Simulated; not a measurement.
**La3Pt4: structure and electronic properties**

This session takes La3Pt4 and sets out to find the equilibrium cell and compute bands, density of states and charges.

Computed with an electronic-structure code (DFT r2SCAN, scalar-relativistic, plane waves, PAW, unless a step's input says otherwise).

### Step 1. The structure to begin with

Symmetry: R-3, No. 148, trigonal system. The conventional cell has a = 13.918 Å, b = 13.918 Å, c = 5.841 Å, α = 90.00°, β = 90.00°, γ = 120.00°. La (site symmetry 1) is surrounded by 9 Pt at 2.94 to 3.42 Å. Pt (site symmetry -3) is surrounded by 2 Pt at 2.92 Å and 6 La at 3.01 Å. Around Pt (site symmetry -3) lie 2 Pt at 2.92 Å and 6 La at 3.06 Å. Around Pt (site symmetry 1) lie 7 La at 2.94 to 3.42 Å and 3 Pt at 2.95 to 3.04 Å.

Coordinates:

```
CELL_PARAMETERS angstrom
6.95876 4.01764 1.94704
-6.95876 4.01764 1.94704
0.00000 -8.03529 1.94704
ATOMIC_POSITIONS crystal
La 0.03319 0.40814 0.28328
La 0.28328 0.03319 0.40814
La 0.40814 0.28328 0.03319
La 0.96681 0.59186 0.71672
La 0.71672 0.96681 0.59186
La 0.59186 0.71672 0.96681
Pt 0.00000 0.00000 0.00000
Pt 0.50000 0.50000 0.50000
Pt 0.05815 0.22227 0.55856
Pt 0.55856 0.05815 0.22227
Pt 0.22227 0.55856 0.05815
Pt 0.94185 0.77773 0.44144
Pt 0.44144 0.94185 0.77773
Pt 0.77773 0.44144 0.94185
```

Source of the structure: the Materials Project (structure only).

### Step 2. Quick check of gap, pressure and forces

Contents of input.yaml:

```yaml
crystal:
  lattice:
    - [6.9587630814, 4.0176437383, 1.9470371795]
    - [-6.9587630814, 4.0176437383, 1.9470371795]
    - [0.0, -8.0352874765, 1.9470371795]
  atoms:
    - { symbol: La, position: [0.03319489, 0.40814025, 0.28328285] }
    - { symbol: La, position: [0.28328285, 0.03319489, 0.40814025] }
    - { symbol: La, position: [0.40814025, 0.28328285, 0.03319489] }
    - { symbol: La, position: [0.96680511, 0.59185975, 0.71671715] }
    - { symbol: La, position: [0.71671715, 0.96680511, 0.59185975] }
    - { symbol: La, position: [0.59185975, 0.71671715, 0.96680511] }
    - { symbol: Pt, position: [0.0, 0.0, 0.0] }
    - { symbol: Pt, position: [0.5, 0.5, 0.5] }
    - { symbol: Pt, position: [0.05815179, 0.22227102, 0.55856418] }
    - { symbol: Pt, position: [0.55856418, 0.05815179, 0.22227102] }
    - { symbol: Pt, position: [0.22227102, 0.55856418, 0.05815179] }
    - { symbol: Pt, position: [0.94184821, 0.77772898, 0.44143582] }
    - { symbol: Pt, position: [0.44143582, 0.94184821, 0.77772898] }
    - { symbol: Pt, position: [0.77772898, 0.44143582, 0.94184821] }
basis:
  ecutwfc: 500
kpoints:
  mp_grid: { grid: [3, 3, 3] }
hamiltonian:
  xc: r2scan
scf:
  occupations: { method: gaussian, width: 0.1 }
output:
  forces: true
  stress: true
  eigenvalues: true
```

On the command line:

```
dft run input.yaml --threads 8 --pin off --max-ram 22528MiB --backend cpu --events-out ev --progress --plain --runs-dir out
```

The program printed, cut to the lines that bear on the results:

```text
Warning: RAYON_NUM_THREADS=8 ignored (pool sized by the plan → 8); use --threads N
[...]
Pseudopotentials: kind: paw
Pseudopotential: La, paw, valence charge 11, recommended cutoff 500 eV (meta_gga), La.paw
Pseudopotential: Pt, paw, valence charge 18, recommended cutoff 500 eV (meta_gga), Pt.paw
Functional definition: r2SCAN
[...]
Crystal: 14 atoms, lattice volume = 326.610 Å³
Basis set: ecut = 500 eV, 8299 PW (Γ), exchange–correlation on 256×256×256 points (64 copies of the dense FFT grid, shifted against one another)
Bands: 126, of which v1, the nominal top of the filled ones, is band 105 counted from 1 (104 counted from 0)
Symmetry: 6 space group operations
Space group: R-3 (ITA 148), of the structure as read, at distance tolerance 6.9e-5 Å
k-points: 6 of 27
[...]
SCF iter   1: F=—  HF=-137899.670882 eV  |F-HF|=—  |Δ(HF+E_count)|=         —  Δρ=1.99e-2  dr2=2.52e0  dr2_τ=2.72e-1  ethr=1.77e-3  ⟨swp⟩=7.3  Hψ=2998  notcnv=0
[...]
SCF iter  10: F=-137899.736635 eV  HF=-137899.736635 eV  |F-HF|=3.20e-10  |Δ(HF+E_count)|=   2.93e-8  Δρ=2.42e-6  dr2=2.86e-8  dr2_τ=2.67e-9  ethr=4.76e-11  ⟨swp⟩=17.7  Hψ=4002  notcnv=0
[...]
SCF converged after 10 iterations
Free energy (F): -137899.736635 eV
[...]
E sigma→0 (E₀):  -137899.714315 eV
Entropy (-TS):   -0.044640 eV (-3.189 meV/atom)
Fermi energy:    16.149430 eV
[...]
--- Forces (eV/Å), atoms counted from 1 ---
  atom   1  La    -0.11854860    -0.01140959    -0.01285407
  atom   2  La     0.06915529    -0.09696131    -0.01285407
  atom   3  La     0.04939331     0.10837089    -0.01285407
  atom   4  La     0.11854860     0.01140959     0.01285407
  atom   5  La    -0.06915529     0.09696131     0.01285407
  atom   6  La    -0.04939331    -0.10837089     0.01285407
  atom   7  Pt     0.00000000     0.00000000    -0.00000000
  atom   8  Pt     0.00000000    -0.00000000    -0.00000000
[...]
--- Stress (GPa, compression-positive) ---
        0.198651      -0.000000      -0.000000
        0.000000       0.198651      -0.000000
       -0.000000      -0.000000      -0.970313
  P = ⅓ Tr σ = -0.1910 GPa (-1.910 kbar)
--- Band table (eV; the first three rows and the last of 6) ---
[...]
```

It took 9.4 s on 8 threads of Arm Neoverse V1, shared host; peak memory 2.5 GiB.

Read-out: pressure -0.2 GPa, largest force 0.12 eV/Å, gap on this mesh none (metal). The gap decides the next run's mesh: 9×9×9 points.

### Step 3. The relaxation

input.yaml: that of step 2 with these lines changed.

```diff
@@ -23,3 +23,3 @@
 kpoints:
-  mp_grid: { grid: [3, 3, 3] }
+  mp_grid: { grid: [9, 9, 9] }
 hamiltonian:
@@ -32 +32,10 @@
   eigenvalues: true
+  write_density: true
+  write_potential: true
+  elf: true
+  volumetric_format: npy
+relax:
+  adjacent_minimum: "off"
+  f_tol: 0.005
+  max_steps: 80
+  cell: { stress_tol: 0.05 }
```

On the command line:

```
dft run input.yaml --threads 8 --pin off --max-ram 22528MiB --backend cpu --events-out ev --progress --plain --runs-dir out
```

The program printed:

```text
Warning: RAYON_NUM_THREADS=8 ignored (pool sized by the plan → 8); use --threads N
Engine: dft, aarch64-unknown-linux-gnu
Pseudopotentials: kind: paw
Pseudopotential: La, paw, valence charge 11, recommended cutoff 500 eV (meta_gga), La.paw
Pseudopotential: Pt, paw, valence charge 18, recommended cutoff 500 eV (meta_gga), Pt.paw
Functional definition: r2SCAN
  parameter k0 = 0.174
  parameter k1 = 0.065
  parameter a1 = 4.9479
  exchange = r2scan_x(k0 = k0, k1 = k1, a1 = a1)
  correlation = r2scan_c
Crystal: 14 atoms, lattice volume = 326.610 Å³
Basis set: ecut = 500 eV, 8299 PW (Γ), exchange–correlation on 256×256×256 points (64 copies of the dense FFT grid, shifted against one another)
Bands: 126, of which v1, the nominal top of the filled ones, is band 105 counted from 1 (104 counted from 0)
Symmetry: 6 space group operations
Space group: R-3 (ITA 148), of the structure as read, at distance tolerance 6.9e-5 Å
k-points: 125 of 729
Non-local potential: La, projectors of the file, l = 0: 3, l = 1: 2, l = 2: 2, l = 3: 3
Non-local potential: Pt, projectors of the file, l = 0: 3, l = 1: 2, l = 2: 2, l = 3: 1
PAW form: soft (Blöchl's): semilocal exchange-correlation on the pseudo side does not see the compensation charge
PAW frozen core: La, regenerated for the run's functional (the file was generated under x = pbe(κ = 0.804, μ = 0.2195149727645171), c = pbe(β = 0.06672455060314922))
PAW frozen core: Pt, regenerated for the run's functional (the file was generated under x = pbe(κ = 0.804, μ = 0.2195149727645171), c = pbe(β = 0.06672455060314922))
PAW one-centre angular grid: La, 974 points (default); XC on 160 Gauss nodes
PAW one-centre angular grid: Pt, 590 points (default); XC on 160 Gauss nodes
Initial density: superposition of atomic densities (neutral atoms: chi_scale 0, normalization atom), corrected by the library's trained network
Initial wavefunctions: pseudopotential atomic-orbital guess
Functional: x = r2scan, c = r2scan; τ floored in thin density (d = 2e-4 eV/Å³)
SCF iter   1: F=—  HF=-137899.555215 eV  |F-HF|=—  |Δ(HF+E_count)|=         —  Δρ=2.03e-2  dr2=2.63e0  dr2_τ=2.79e-1  ethr=1.77e-3  ⟨swp⟩=7.6  Hψ=62239  notcnv=0
preconditioner: auto → Kerker (q_TF=auto, 2.535 Å⁻¹)  [metal: Δε(μ)=0.005 eV  Ē_g=8.854 eV  σ=0.100 eV  W_gap=0.03  n_scr=96 (ndim 8)  ℏωp=23.8 eV  f_vac=0.000  D(μ)=5.88/eV (n_scr^D=36)]
SCF iter   2: F=—  HF=-137899.595409 eV  |F-HF|=—  |Δ(HF+E_count)|=   4.02e-2  Δρ=6.07e-3  dr2=2.13e-1  dr2_τ=7.02e-2  ethr=1.25e-3  ⟨swp⟩=3.1  Hψ=24890  notcnv=0  defer=1552
SCF iter   3: F=—  HF=-137899.599554 eV  |F-HF|=—  |Δ(HF+E_count)|=   4.15e-3  Δρ=3.05e-3  dr2=3.33e-2  dr2_τ=1.44e-3  ethr=1.01e-4  ⟨swp⟩=2.5  Hψ=20845  notcnv=0  defer=1552
SCF iter   4: F=—  HF=-137899.602269 eV  |F-HF|=—  |Δ(HF+E_count)|=   2.71e-3  Δρ=6.44e-4  dr2=1.77e-3  dr2_τ=6.73e-5  ethr=1.58e-5  ⟨swp⟩=2.0  Hψ=22673  notcnv=0  defer=1552
SCF iter   5: F=—  HF=-137899.602833 eV  |F-HF|=—  |Δ(HF+E_count)|=   5.64e-4  Δρ=2.33e-4  dr2=2.15e-4  dr2_τ=3.78e-5  ethr=8.41e-7  ⟨swp⟩=2.0  Hψ=27029  notcnv=0  defer=1552
SCF iter   6: F=—  HF=-137899.602876 eV  |F-HF|=—  |Δ(HF+E_count)|=   4.23e-5  Δρ=1.03e-4  dr2=5.02e-5  dr2_τ=1.04e-5  ethr=1.02e-7  ⟨swp⟩=2.0  Hψ=27104  notcnv=0  defer=1552
SCF iter   7: F=—  HF=-137899.603120 eV  |F-HF|=—  |Δ(HF+E_count)|=   2.44e-4  Δρ=2.98e-5  dr2=5.07e-6  dr2_τ=4.41e-7  ethr=2.39e-8  ⟨swp⟩=2.0  Hψ=27845  notcnv=0  defer=1552
SCF iter   8: F=—  HF=-137899.603121 eV  |F-HF|=—  |Δ(HF+E_count)|=   1.02e-6  Δρ=9.96e-6  dr2=9.00e-7  dr2_τ=6.67e-8  ethr=2.42e-9  ⟨swp⟩=2.0  Hψ=22421  notcnv=0  defer=1552
SCF iter   9: F=—  HF=-137899.603121 eV  |F-HF|=—  |Δ(HF+E_count)|=   1.75e-8  Δρ=4.97e-6  dr2=1.08e-7  dr2_τ=1.94e-8  ethr=4.29e-10  ⟨swp⟩=2.0  Hψ=20625  notcnv=0  defer=1552
SCF iter  10: F=-137899.603121 eV  HF=-137899.603121 eV  |F-HF|=1.66e-8  |Δ(HF+E_count)|=   7.42e-9  Δρ=1.75e-6  dr2=2.87e-8  dr2_τ=2.67e-9  ethr=4.76e-11  ⟨swp⟩=22.0  Hψ=127420  notcnv=0
SCF 1 converged in 10 iterations: F = -137899.603121 eV  dr2 = 2.87e-8
relax step   1: F+E_penalty+E_count = -137899.60312115 eV  Δ(F+E_penalty+E_count) = +0.000e0 eV  max|allowed force component| = 1.928e-2 eV/Å  Δτ_max = 0.0000 Å  P = +0.018 GPa  Ω = 326.610 Å³  (10 SCF iters, dr2 threshold 1.00e-7 eV, accepted)
[... 14 lines left out ...]
relax step   2: F+E_penalty+E_count = -137899.60361261 eV  Δ(F+E_penalty+E_count) = -4.915e-4 eV  max|allowed force component| = 2.708e-2 eV/Å  Δτ_max = 0.0074 Å  P = -0.048 GPa  Ω = 326.750 Å³  energy of the carried Pulay correction = -4.419e-5 eV  (8 SCF iters, dr2 threshold 3.96e-8 eV, accepted)
[... 12 lines left out ...]
relax step   3: F+E_penalty+E_count = -137899.60411752 eV  Δ(F+E_penalty+E_count) = -5.049e-4 eV  max|allowed force component| = 3.742e-3 eV/Å  Δτ_max = 0.0037 Å  P = +0.013 GPa  Ω = 326.611 Å³  energy of the carried Pulay correction = -4.342e-7 eV  (8 SCF iters, dr2 threshold 4.58e-8 eV, accepted)
[... 10 lines left out ...]
relax step   4: F+E_penalty+E_count = -137899.60410761 eV  Δ(F+E_penalty+E_count) = +9.910e-6 eV  max|allowed force component| = 3.740e-3 eV/Å  Δτ_max = 0.0000 Å  P = +0.013 GPa  Ω = 326.611 Å³  stress off target by 2.71e-2 GPa  SCF on the basis re-selected at this cell (its energy is not comparable with the rows above)  (5 SCF iters)
basis re-selected at this cell: Δ(F+E_penalty+E_count) = +9.910e-6 eV, ΔP = -0.000 GPa vs the last step (what re-selecting the basis moved, of the pressure what is left beyond the Pulay correction that the steps carried, after the strain that the cell walked since its last selection, with what the two solves' SCF thresholds leave and, on support functions, any second-order correction that the steps lacked; it is no measure of the basis error at this ecutwfc). This SCF's stress stands 2.71e-2 GPa from its target on what of the cell is left free (relax.cell.stress_tol is 5.00e-2 GPa) and its largest allowed force component is 3.74e-3 eV/Å (relax.f_tol is 5.00e-3 eV/Å): within both
SCF converged after 5 iterations
Free energy (F): -137899.604108 eV
Harris-Foulkes:  -137899.604108 eV  (|F-HF|=8.73e-11)
Internal energy: -137899.572562 eV  (E = F + TS)
E sigma→0 (E₀):  -137899.588335 eV
Entropy (-TS):   -0.031545 eV (-2.253 meV/atom)
Fermi energy:    16.091769 eV
--- Per-component energies (eV) ---
  E_band       = -2131.642445
  E_kinetic    = 6286.450663
  E_local      = -19129.559170  (includes V_loc(G=0)·N_el)
  E_nonlocal   = 2187.263313
  E_hartree    = 7382.481888
  E_xc         = -2804.647540
  E_vxc        = -3682.538939  (∫ρ·V_xc dr)
  E_paw        = -108476.963882  (= ΣΔE_a)
  E_vpaw       = -2784.611459  (= ΣTr[D̂ρ^β])
  E_aug_tail   = 0.001185  (compensation charges beyond the density's cutoff)
  E_vtau       = 226.387351  (kinetic-family band-sum trace: ∫τ·v_τ [+ j·A + Jᵃ·Aᵃ] dr)
  E_ewald      = -23343.158139
  E_core_change = -1.440881  (= ΣΔE_core)
  E_smearing   = -0.031545  (= −TS)
  E_closure    = 0.000000  (closes the sum)
  Σ components = -137899.604108   (vs F -137899.604108, Δ=0.00e0)
--- Forces (eV/Å), atoms counted from 1 ---
  atom   1  La     0.00374042     0.00019659     0.00283077
  atom   2  La    -0.00204046     0.00314101     0.00283077
  atom   3  La    -0.00169996    -0.00333760     0.00283077
  atom   4  La    -0.00374042    -0.00019659    -0.00283077
  atom   5  La     0.00204046    -0.00314101    -0.00283077
  atom   6  La     0.00169996     0.00333760    -0.00283077
  atom   7  Pt     0.00000000     0.00000000     0.00000000
  atom   8  Pt     0.00000000    -0.00000000     0.00000000
  atom   9  Pt     0.00057459     0.00145660     0.00090178
  atom  10  Pt    -0.00154875    -0.00023068     0.00090178
  atom  11  Pt     0.00097415    -0.00122591     0.00090178
  atom  12  Pt    -0.00057459    -0.00145660    -0.00090178
  atom  13  Pt     0.00154875     0.00023068    -0.00090178
  atom  14  Pt    -0.00097415     0.00122591    -0.00090178
  max |Σ_I F_I| component: 5.85e-18 eV/Å
--- Stress (GPa, compression-positive) ---
        0.027092       0.000000       0.000000
       -0.000000       0.027092      -0.000000
        0.000000      -0.000000      -0.014660
  P = ⅓ Tr σ = 0.0132 GPa (0.132 kbar)
--- Band table (eV; the first three rows and the last of 125) ---
  k-point 0: bands = ["-84.3630", "-84.1530", "-83.9741", "-83.9717", "-83.9717", "-83.9714", "-83.9690", "-83.9690", "-38.0356", "-38.0134", "-38.0134", "-37.7938", "-37.7904", "-37.7904", "-37.6898", "-37.6898", "-37.6848", "-37.6758", "-37.6758", "-37.6701", "-37.6178", "-37.6178", "-37.6160", "-37.6050", "-37.6050", "-37.5903", "-37.5745", "-37.5745", "-37.5722", "-37.5551", "-37.5435", "-37.5435", "-17.5702", "-17.4830", "-17.4830", "-17.4701", "-17.4701", "-17.4350", "-1.3999", "-1.2648", "-1.2648", "-1.1198", "-1.1181", "-1.1066", "-1.1066", "-0.9257", "-0.9257", "-0.9066", "-0.9066", "-0.7956", "-0.7622", "-0.7622", "-0.7434", "-0.6461", "-0.6039", "-0.6039", "9.4907", "10.7306", "11.1183", "11.2499", "11.2499", "11.6120", "11.6120", "11.7735", "11.7735", "11.9306", "11.9515", "11.9515", "12.0920", "12.0920", "12.2012", "12.2310", "12.3660", "12.3660", "12.4275", "12.4275", "12.7049", "12.7049", "12.7619", "12.8079", "12.9119", "12.9119", "13.0218", "13.0218", "13.0687", "13.1762", "13.3969", "13.3969", "13.6584", "13.6843", "13.6843", "13.7564", "13.7564", "13.8385", "13.8573", "13.9601", "13.9601", "14.0976", "14.3458", "14.6352", "14.6352", "14.6507", "14.6507", "15.4725", "16.1367", "16.1367", "16.4105", "16.4105", "16.9595", "17.2695", "17.4897", "17.4897", "17.7509", "17.7509", "17.8838", "17.8932", "17.8932", "18.1303", "18.1441", "18.1441", "18.3534", "18.5214", "18.5294", "18.6644", "18.6729", "18.6729"]
[... 3 lines left out ...]
--- Relaxed structure (3 steps of the walk, 3 accepted, 1 SCFs on fresh bases) ---
  F+E_penalty+E_count = -137899.60410761 eV   max|allowed force component| = 3.740e-3 eV/Å   (the final SCF, on the basis selected at the relaxed cell)
  cell:  # Å, volume = 326.6110 Å³
    - [6.96736770454589, 4.0226116197793, 1.9422392288068822]
    - [-6.96736770454589, 4.0226116197793, 1.9422392288068822]
    - [4.432549560754007e-19, -8.045223239508726, 1.9422392289101835]
  atoms:
    - { symbol: La, position: [0.03258882868209592, 0.4079346482285262, 0.2830524946332401] }
    - { symbol: La, position: [0.2830524946332401, 0.032588828682096005, 0.4079346482285261] }
    - { symbol: La, position: [0.4079346482285261, 0.2830524946332401, 0.03258882868209592] }
    - { symbol: La, position: [0.9674111713179043, 0.592065351771474, 0.71694750536676] }
    - { symbol: La, position: [0.7169475053667599, 0.9674111713179039, 0.5920653517714738] }
    - { symbol: La, position: [0.5920653517714741, 0.7169475053667602, 0.9674111713179043] }
    - { symbol: Pt, position: [-1.7144311122671723e-20, -7.12834847627745e-21, -3.141205889988663e-20] }
    - { symbol: Pt, position: [0.5, 0.5, 0.5] }
    - { symbol: Pt, position: [0.057717807775481994, 0.22156141307301266, 0.5578758737199045] }
    - { symbol: Pt, position: [0.5578758737199048, 0.057717807775481994, 0.22156141307301266] }
    - { symbol: Pt, position: [0.22156141307301264, 0.5578758737199048, 0.057717807775481966] }
    - { symbol: Pt, position: [0.9422821922245181, 0.7784385869269874, 0.44212412628009523] }
    - { symbol: Pt, position: [0.44212412628009545, 0.9422821922245183, 0.7784385869269876] }
    - { symbol: Pt, position: [0.7784385869269874, 0.4421241262800953, 0.9422821922245179] }
```

Run time: 11 min. Hardware: 8 threads of Arm Neoverse V1, shared host; peak memory 6.5 GiB.

The steps of the relaxation:

| step | energy from step 1 (eV/cell) | largest force component (eV/Å) | pressure (GPa) | volume (Å³) |
| --- | --- | --- | --- | --- |
| 1 | 0.0000 | 0.0193 | 0.02 | 326.61 |
| 2 | -0.0005 | 0.0271 | -0.05 | 326.75 |
| 3 | -0.0010 | 0.0037 | 0.01 | 326.61 |
| 4 | -0.0010 | 0.0037 | 0.01 | 326.61 |

Step 1 is the start. Step 4 repeats the geometry before it on a plane-wave basis chosen anew for that cell, so its energy need not be comparable with the rows above.

|  | before | after | change |
| --- | --- | --- | --- |
| a (Å) | 8.268 | 8.276 | +0.1 % |
| b (Å) | 8.268 | 8.276 | +0.1 % |
| c (Å) | 8.268 | 8.276 | +0.1 % |
| α (°) | 114.63 | 114.67 | 0.0 % |
| β (°) | 114.63 | 114.67 | 0.0 % |
| γ (°) | 114.63 | 114.67 | 0.0 % |
| volume (Å³/atom) | 23.33 | 23.33 | 0.0 % |
| shortest distance (Å) | 2.921 | 2.913 | -0.2 % |
| space group (0.01 Å) | R-3 | R-3 | same |

Forces and stress were held to the start's 6 operations: a distortion of lower symmetry was not tested.

Density in a lattice plane of the grid's cell (edges 8.28 and 8.28 Å, at 0.033 of the third edge), which holds La.

Ten even steps from ' ' (0.07 e/Å³) to '@' (11.14 e/Å³):
```
==--                                        ..--
                      ..----::                  
                    ..--**++::                  
                    ..====::                    
                    ......                      
                                    ......      
                                  ........      
                                ..........      
                                  ....          
              ......                            
          ..........                            
          ..........                            
          ........                              
          ....            ::::..                
                      ..==####--                
                      --%%@@##::                
                    ..--****--                  
::==--..              ..::..                    
##@@**::                                      --
@@%%==                                      ..++
```
Columns run along the first of these edges and rows up along the second, over one cell in 24 and 20 even steps from the bottom left corner. Atoms in the plane (fractional): La at (0.28, 0.41).

ELF in the same plane.

Ten even steps from '0' (0.04) to '9' (0.85):
```
664320000122334343223356
443201111234665443123344
331012211356775442001233
110111112456764320123211
011111113345433214899830
123322122333332169989950
233333211223321498449930
222232100111101797589512
222220257741001799995122
222115999982001367521332
232159724982011111013333
331398105961243322223343
421598569822444332223344
310389996223456533223343
111134420234677643211222
333221002346777643100012
344433213346776432000023
576533223345543321000234
787533113333222221002346
776432001222222343113357
```
Columns run along the first of these edges and rows up along the second, over one cell in 24 and 20 even steps from the bottom left corner. Atoms in the plane (fractional): La at (0.28, 0.41).

Both are smooth fields of the valence electrons: close to the nuclei they are not physical.

Outside the cores ELF peaks at 0.47 beside Pt, off the lines to its neighbours, 1.5 Å from Pt.

(Part 1 of 2 ends here.)
